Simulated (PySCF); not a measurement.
# CAM-B3LYP/cc-pVDZ run of AsF3 (arsenic trifluoride)

What is the vertical singlet–triplet gap of AsF3 (arsenic trifluoride) at CAM-B3LYP/cc-pVDZ? 

Program for the calculation: PySCF 2.14.0.

3 further runs of the same task are left out: 3 set aside as unsound or not needed.

**What was measured.**

NIST CCCBDB quotes, for the gas: dipole moment 2.59 D.

The runs below are set against these values where they give the same quantity.

## (1) The structure to begin with

AsF3: 4 atoms, total charge 0, spin state singlet. SMILES: `F[As](F)F`. The coordinates come from a PBE0-D4/def2-TZVP relaxation.

Bond lengths: F1–As2 1.715 Å, As2–F3 1.715 Å, As2–F4 1.715 Å. Angles: F1–As2–F3 95.9°, F1–As2–F4 95.9°, F3–As2–F4 95.9°.

## (2) A single-point energy at CAM-B3LYP/cc-pVDZ

Contents of run.py:

```python
from pyscf import gto, dft

molecule = gto.Mole()
molecule.atom = '''
F       -0.445870       0.395590       1.362650
As      -0.461950      -0.457240      -0.125630
F        1.203970      -0.865930      -0.112740
F       -0.296160       0.927580      -1.124280
'''
molecule.charge = 0
molecule.basis = 'cc-pvdz'
molecule.spin = 0
molecule.max_memory = 1860
molecule.verbose = 3
molecule.build()

mf = dft.RKS(molecule)
mf.xc = 'cam-b3lyp'
mf.conv_tol = 1e-10
mf.grids.level = 5
mf.kernel()
if not mf.converged:
    mf = mf.newton().run(mf.mo_coeff, mf.mo_occ)

e_tot = mf.e_tot
print('E = %.10f Eh' % e_tot)
```

Run with:

```
OMP_NUM_THREADS=1 python run.py
```

Output:

```text
converged SCF energy = -2535.50283506014
E = -2535.5028350601 Eh
```

It took 18 s on 1 thread of Intel Xeon Platinum 8488C (Sapphire Rapids), shared host; peak memory 0.37 GiB.

## (3) The triplet at the same level

Contents of input.py:

```python
from pyscf import gto, dft

molecule = gto.Mole()
molecule.atom = '''
F     -0.842572     0.747557     2.575035
As    -0.872959    -0.864058    -0.237406
F      2.275174    -1.636371    -0.213048
F     -0.559661     1.752872    -2.124581
'''
molecule.verbose = 3
molecule.unit = 'bohr'
molecule.max_memory = 1860
molecule.spin = 2
molecule.basis = 'cc-pvdz'
molecule.build()

ks = dft.UKS(molecule)
ks.xc = 'cam-b3lyp'
ks.grids.level = 5
ks.conv_tol = 1e-10
ks.kernel()
if not ks.converged:
    ks = ks.newton().run(ks.mo_coeff, ks.mo_occ)

etot = ks.e_tot
print('Final energy', etot)
```

Run with:

```
OMP_NUM_THREADS=1 python input.py
```

Output:

```text
WARN: HOMO -0.0307215412368365 >= LUMO -0.369821613612113

WARN: HOMO -0.198037597029012 >= LUMO -0.238614261817175

WARN: HOMO -0.179806362480352 >= LUMO -0.234679607563452

WARN: HOMO -0.172721997620365 >= LUMO -0.216059376625035

WARN: HOMO -0.174702438985303 >= LUMO -0.215336102430543

WARN: HOMO -0.174870632131869 >= LUMO -0.215052655511889

WARN: HOMO -0.174801902502934 >= LUMO -0.214800261308963

WARN: HOMO -0.174906352454211 >= LUMO -0.214863435762104

WARN: HOMO -0.174895174834316 >= LUMO -0.214820862315754

WARN: HOMO -0.174897686533965 >= LUMO -0.214825626418186

WARN: HOMO -0.174901053663536 >= LUMO -0.214827857861457

WARN: HOMO -0.174902040639436 >= LUMO -0.214829974492282

WARN: HOMO -0.174901991546973 >= LUMO -0.214828635009179

WARN: HOMO -0.174901742432027 >= LUMO -0.214828487363759

WARN: HOMO -0.17490182526009 >= LUMO -0.214828596486592

WARN: HOMO -0.174901843758725 >= LUMO -0.214828642672884

WARN: HOMO -0.174901837808408 >= LUMO -0.214828644793215

WARN: HOMO -0.174901791535913 >= LUMO -0.214828620001537

converged SCF energy = -2535.27062278916  <S^2> = 2.0051262  2S+1 = 3.0034155
Final energy -2535.2706227891613
```

Run time: 40 s. Hardware: 1 thread of Intel Xeon Platinum 8488C (Sapphire Rapids), shared host; peak memory 0.38 GiB.

## (4) Results

Level: CAM-B3LYP/cc-pVDZ.

```
                                        quantity           value
                           singlet: total energy  -2535.50284 Eh
                          singlet: dipole moment          2.53 D
                            singlet: HOMO energy       -10.95 eV
                            singlet: LUMO energy         0.56 eV
                          singlet: HOMO–LUMO gap        11.50 eV
                           triplet: total energy  -2535.27062 Eh
                          triplet: dipole moment          2.24 D
     triplet: HOMO energy (highest over α and β)        -4.76 eV
                                   triplet: ⟨S²⟩           2.005
vertical energy of the triplet above the singlet        6.319 eV
```

What this shows: At this shape the triplet lies 6.32 eV (146 kcal/mol) above the singlet. Mulliken charges (singlet) run from -0.34 on F1 to +1.03 on As2; they depend strongly on the basis. At CAM-B3LYP/cc-pVDZ: The measured dipole moment is 2.59 D (NIST CCCBDB); the computed value is 0.06 D (2.1 %) too low. Mulliken charges (triplet) run from -0.28 on F3 to +0.82 on As2.
